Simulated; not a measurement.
# Ga2N2H8: one molecule under many settings, part 2 of 2

Gaussian basis; the settings change from run to run. The steps go on from the part before.

## 8. r2SCAN0/aug-cc-pVTZ

in.yaml

```yaml
crystal:
  periodic: [false, false, false]
  atoms:
    - {symbol: N, position_ang: [-1.252655, 0.479658, -0.332775]}
    - {symbol: Ga, position_ang: [-0.377153, 0.000447, 1.420382]}
    - {symbol: N, position_ang: [1.254501, -0.474475, 0.333249]}
    - {symbol: Ga, position_ang: [0.375596, -0.004819, -1.420791]}
    - {symbol: H, position_ang: [-2.072425, -0.073717, -0.548935]}
    - {symbol: H, position_ang: [-1.522416, 1.452725, -0.406059]}
    - {symbol: H, position_ang: [-1.027302, -1.309997, 1.990172]}
    - {symbol: H, position_ang: [-0.098252, 1.307793, 2.243626]}
    - {symbol: H, position_ang: [1.531680, -1.445289, 0.408484]}
    - {symbol: H, position_ang: [2.070032, 0.085586, 0.548283]}
    - {symbol: H, position_ang: [1.026686, 1.299946, -2.002458]}
    - {symbol: H, position_ang: [0.091708, -1.317850, -2.233179]}
basis:
  gaussian: {orbitals: aug-cc-pVTZ}
hamiltonian: {xc: {name: r2SCAN0}}
```

Launch:

```console
> dft run in.yaml --threads 4 --pin off --events-out ev --progress --plain --max-ram 11315MiB
```

What it wrote:

```text
Functional definition: r2SCAN0
  name "r2SCAN0"
  cite "Bursch, Neugebauer, Ehlert & Grimme, J. Chem. Phys. 156, 134105 (2022) doi:10.1063/5.0086040"
  cite "Furness, Kaplan, Ning, Perdew & Sun, J. Phys. Chem. Lett. 11, 8208 (2020) doi:10.1021/acs.jpclett.0c02405"
  cite "Furness, Kaplan, Ning, Perdew & Sun, J. Phys. Chem. Lett. 11, 9248 (2020) doi:10.1021/acs.jpclett.0c03077"
  parent r2scan
  parameter a = 0.25
  parameter k0 = 0.174
  parameter k1 = 0.065
  parameter a1 = 4.9479
  exchange = (1 - a)*r2scan_x(k0 = k0, k1 = k1, a1 = a1) + a*exact_x
  correlation = r2scan_c
1880 factors; their error is unknown
mean field evaluation 1: about -107855.3687 eV, gradient 8.3e1 eV
mean field evaluation 2: about -107840.0334 eV, gradient 1.1e2 eV
mean field evaluation 4: about -107867.6690 eV, gradient 3.1e0 eV
mean field evaluation 8: about -107867.6844 eV, gradient 3.1e-2 eV
mean field evaluation 16: about -107868.1450 eV, gradient 6.7e-5 eV
mean field -107868.14499313 eV, -3964.0812128427 hartree, gradient 6.7e-5 eV, S^2 0.000000; 0 other end points of the search recorded, 0 dependent functions left out
reference -107868.14501086 eV, -3964.0812134943 hartree; 42, 42 occupied and 352, 352 virtual orbitals, 1880 factors
Total energy: -107868.14501086 eV, -3964.0812134943 hartree
```

Run time: 28 s. Hardware: 4 threads of AMD EPYC, shared host; peak memory 1.4 GiB.

## 9. rPW86-PBE/cc-pVDZ

Options: a grid of angular degree 11, high accuracy.

Changes to in.yaml since step 8:

```diff
@@ -16,3 +16,5 @@
 basis:
-  gaussian: {orbitals: aug-cc-pVTZ}
-hamiltonian: {xc: {name: r2SCAN0}}
+  gaussian: {orbitals: cc-pVDZ, final_grid: {core_spheres: 5, valence_spheres: 4, degree: 11}}
+hamiltonian: {xc: {name: rPW86-PBE}}
+accuracy: high
+output: {forces: true}
```

The command is unchanged.

What it wrote:

```text
Functional definition: rPW86-PBE
  name "rPW86-PBE"
  cite "Murray, Lee & Langreth, J. Chem. Theory Comput. 5, 2754 (2009) doi:10.1021/ct900365q"
  cite "Perdew, Burke & Ernzerhof, Phys. Rev. Lett. 77, 3865 (1996) doi:10.1103/PhysRevLett.77.3865"
  parent pbe
  exchange = rpw86_x
  correlation = pbe_c
2958 factors; integrals over basis functions are off by at most 4.4e-9 eV
mean field evaluation 1: about -107900.9743 eV, gradient 8.9e1 eV
mean field evaluation 2: about -107847.6611 eV, gradient 1.6e2 eV
mean field evaluation 4: about -107916.6307 eV, gradient 7.3e0 eV
mean field evaluation 8: about -107916.7986 eV, gradient 1.0e0 eV
mean field evaluation 16: about -107916.8012 eV, gradient 2.6e-5 eV
mean field -107916.80118420 eV, -3965.8692948844 hartree, gradient 6.2e-8 eV, S^2 0.000000; 0 other end points of the search recorded, 0 dependent functions left out
the calculation of the forces begins
reference -107916.80120863 eV, -3965.8692957819 hartree; 42, 42 occupied and 80, 80 virtual orbitals, 2958 factors
Total energy: -107916.80120863 eV, -3965.8692957819 hartree
Atom 0 at    -1.252655     0.479658    -0.332775 Å, force    -0.668831     0.249604    -0.177662 eV/Å
Atom 1 at    -0.377153     0.000447     1.420382 Å, force    -0.173237     0.003460     0.657073 eV/Å
Atom 2 at     1.254501    -0.474475     0.333249 Å, force     0.665624    -0.258326     0.176849 eV/Å
Atom 3 at     0.375596    -0.004819    -1.420791 Å, force     0.174845     0.001003    -0.656633 eV/Å
Atom 4 at    -2.072425    -0.073717    -0.548935 Å, force    -0.268780    -0.398530    -0.070454 eV/Å
Atom 5 at    -1.522416     1.452725    -0.406059 Å, force     0.053297     0.484243     0.013208 eV/Å
Atom 6 at    -1.027302    -1.309997     1.990172 Å, force    -0.054539    -0.101593     0.059953 eV/Å
Atom 7 at    -0.098252     1.307793     2.243626 Å, force     0.016491     0.100738     0.082086 eV/Å
Atom 8 at     1.531680    -1.445289     0.408484 Å, force    -0.045220    -0.483674    -0.011096 eV/Å
Atom 9 at     2.070032     0.085586     0.548283 Å, force     0.263088     0.404435     0.068969 eV/Å
Atom 10 at     1.026686     1.299946    -2.002458 Å, force     0.055086     0.100461    -0.063524 eV/Å
Atom 11 at     0.091708    -1.317850    -2.233179 Å, force    -0.017824    -0.101820    -0.078769 eV/Å
Dipole moment:     0.001315     0.003695     0.000333 e Å
```

Wall time 9.6 s (4 threads of AMD EPYC, shared host).

Largest force 0.736 eV/Å, dipole 0.02 D.

## 10. rPW86-PBE/def2-TZVP

This run has charge +1, multiplicity 2, restricted open-shell orbitals, coordinates scaled by 1.12, relativity set to none.

in.yaml

```yaml
crystal:
  periodic: [false, false, false]
  atoms:
    - {symbol: N, position_ang: [-1.402974, 0.537217, -0.372708]}
    - {symbol: Ga, position_ang: [-0.422411, 0.000501, 1.590828]}
    - {symbol: N, position_ang: [1.405041, -0.531412, 0.373239]}
    - {symbol: Ga, position_ang: [0.420668, -0.005397, -1.591286]}
    - {symbol: H, position_ang: [-2.321116, -0.082563, -0.614807]}
    - {symbol: H, position_ang: [-1.705106, 1.627052, -0.454786]}
    - {symbol: H, position_ang: [-1.150579, -1.467196, 2.228992]}
    - {symbol: H, position_ang: [-0.110043, 1.464728, 2.512861]}
    - {symbol: H, position_ang: [1.715482, -1.618724, 0.457502]}
    - {symbol: H, position_ang: [2.318436, 0.095856, 0.614077]}
    - {symbol: H, position_ang: [1.149888, 1.455940, -2.242753]}
    - {symbol: H, position_ang: [0.102713, -1.475991, -2.501160]}
basis:
  gaussian: {orbitals: def2-TZVP}
total_charge: 1
magnetization: {spin_polarized: false, initial_magnetization: 1}
hamiltonian: {xc: {name: rPW86-PBE}, pseudopotentials: {relativity: none}}
output: {forces: true}
```

The command is unchanged.

What it wrote:

```text
Functional definition: rPW86-PBE
  name "rPW86-PBE"
  cite "Murray, Lee & Langreth, J. Chem. Theory Comput. 5, 2754 (2009) doi:10.1021/ct900365q"
  cite "Perdew, Burke & Ernzerhof, Phys. Rev. Lett. 77, 3865 (1996) doi:10.1103/PhysRevLett.77.3865"
  parent pbe
  exchange = rpw86_x
  correlation = pbe_c
1398 factors; their error is unknown
mean field evaluation 1: about -107871.0181 eV, gradient 1.4e2 eV
mean field evaluation 2: about -107680.8404 eV, gradient 2.4e2 eV
mean field evaluation 4: about -107905.2027 eV, gradient 4.2e1 eV
mean field evaluation 8: about -107908.7470 eV, gradient 6.1e0 eV
mean field evaluation 16: about -107871.0194 eV, gradient 1.4e2 eV
mean field evaluation 32: about -107907.5986 eV, gradient 1.8e1 eV
mean field evaluation 64: about -107907.9993 eV, gradient 1.8e-1 eV
mean field evaluation 96: about -107870.4978 eV, gradient 6.7e1 eV
mean field -107908.92918077 eV, -3965.5800040939 hartree, gradient 2.2e-5 eV, S^2 0.750000; 8 other end points of the search recorded, 0 dependent functions left out
the calculation of the forces begins
reference -107908.92932027 eV, -3965.5800092205 hartree; 42, 41 occupied and 164, 165 virtual orbitals, 1398 factors
Total energy: -107908.92932027 eV, -3965.5800092205 hartree
Atom 0 at    -1.402974     0.537217    -0.372708 Å, force    -1.969299     0.761845    -0.523179 eV/Å
Atom 1 at    -0.422411     0.000501     1.590828 Å, force    -0.113957    -0.010067     0.414468 eV/Å
Atom 2 at     1.405041    -0.531412     0.373239 Å, force     1.977070    -0.739936     0.525203 eV/Å
Atom 3 at     0.420668    -0.005397    -1.591286 Å, force     0.106230    -0.011610    -0.416424 eV/Å
Atom 4 at    -2.321116    -0.082563    -0.614807 Å, force     2.458472     1.803852     0.647988 eV/Å
Atom 5 at    -1.705106     1.627052    -0.454786 Å, force     0.716277    -3.027652     0.195420 eV/Å
Atom 6 at    -1.150579    -1.467196     2.228992 Å, force     0.721577     1.251897    -0.922409 eV/Å
Atom 7 at    -0.110043     1.464728     2.512861 Å, force    -0.163488    -1.242082    -1.164282 eV/Å
Atom 8 at     1.715482    -1.618724     0.457502 Å, force    -0.740783     3.021292    -0.201866 eV/Å
Atom 9 at     2.318436     0.095856     0.614077 Å, force    -2.443764    -1.825096    -0.644080 eV/Å
Atom 10 at     1.149888     1.455940    -2.242753 Å, force    -0.719611    -1.238236     0.934865 eV/Å
Atom 11 at     0.102713    -1.475991    -2.501160 Å, force     0.171278     1.255794     1.154296 eV/Å
Dipole moment:     0.001908     0.005356     0.000487 e Å
```

It took 57 s on 4 threads of AMD EPYC, shared host; peak memory 0.79 GiB.

Largest force 3.117 eV/Å.

## 11. All runs side by side

```csv
level,charge,multiplicity,geometry,functions,energy (eV),time
wB97X/def2-TZVP,0,1,shaken,206,-107869.417,19 s
PBE0/6-31G,0,3,relaxed,92,-107826.526,19 s
CCSD(T)/cc-pVDZ,0,1,shaken,122,-107774.818,21 s
B97/cc-pVTZ,1,2,relaxed,258,-107855.800,97 s
CCSD(T)/cc-pVDZ,0,1,shaken,122,-107772.383,23 s
MP2/def2-TZVP,0,1,relaxed,206,-107786.653,19 s
r2SCAN0/aug-cc-pVTZ,0,1,relaxed,394,-107868.145,28 s
rPW86-PBE/cc-pVDZ,0,1,relaxed,122,-107916.801,9.6 s
rPW86-PBE/def2-TZVP,1,2,scaled,206,-107908.929,57 s
```

## 12. What came out

This closing draws on all 2 parts.

| quantity | value |
| --- | --- |
| runs | 9 |
| quickest | rPW86-PBE/cc-pVDZ, 9.6 s |
| slowest | B97/cc-pVTZ, 97 s |
| spread of total energies, same state and geometry | 130.1 eV |
| dipole, same state and geometry | 0.02 to 0.02 D |

In words: B97/cc-pVTZ took 10 times as long as rPW86-PBE/cc-pVDZ. The jobs differ in tasks and options as well as level. Total energies at one charge and spin differ by 130 eV between levels, so only differences within one level mean anything. At the PBE0-D4/def2-TZVP geometry and in the same state, the sound runs without point charges leave forces up to 0.74 eV/Å (rPW86-PBE/cc-pVDZ), against 8.9 eV/Å where the atoms were moved.
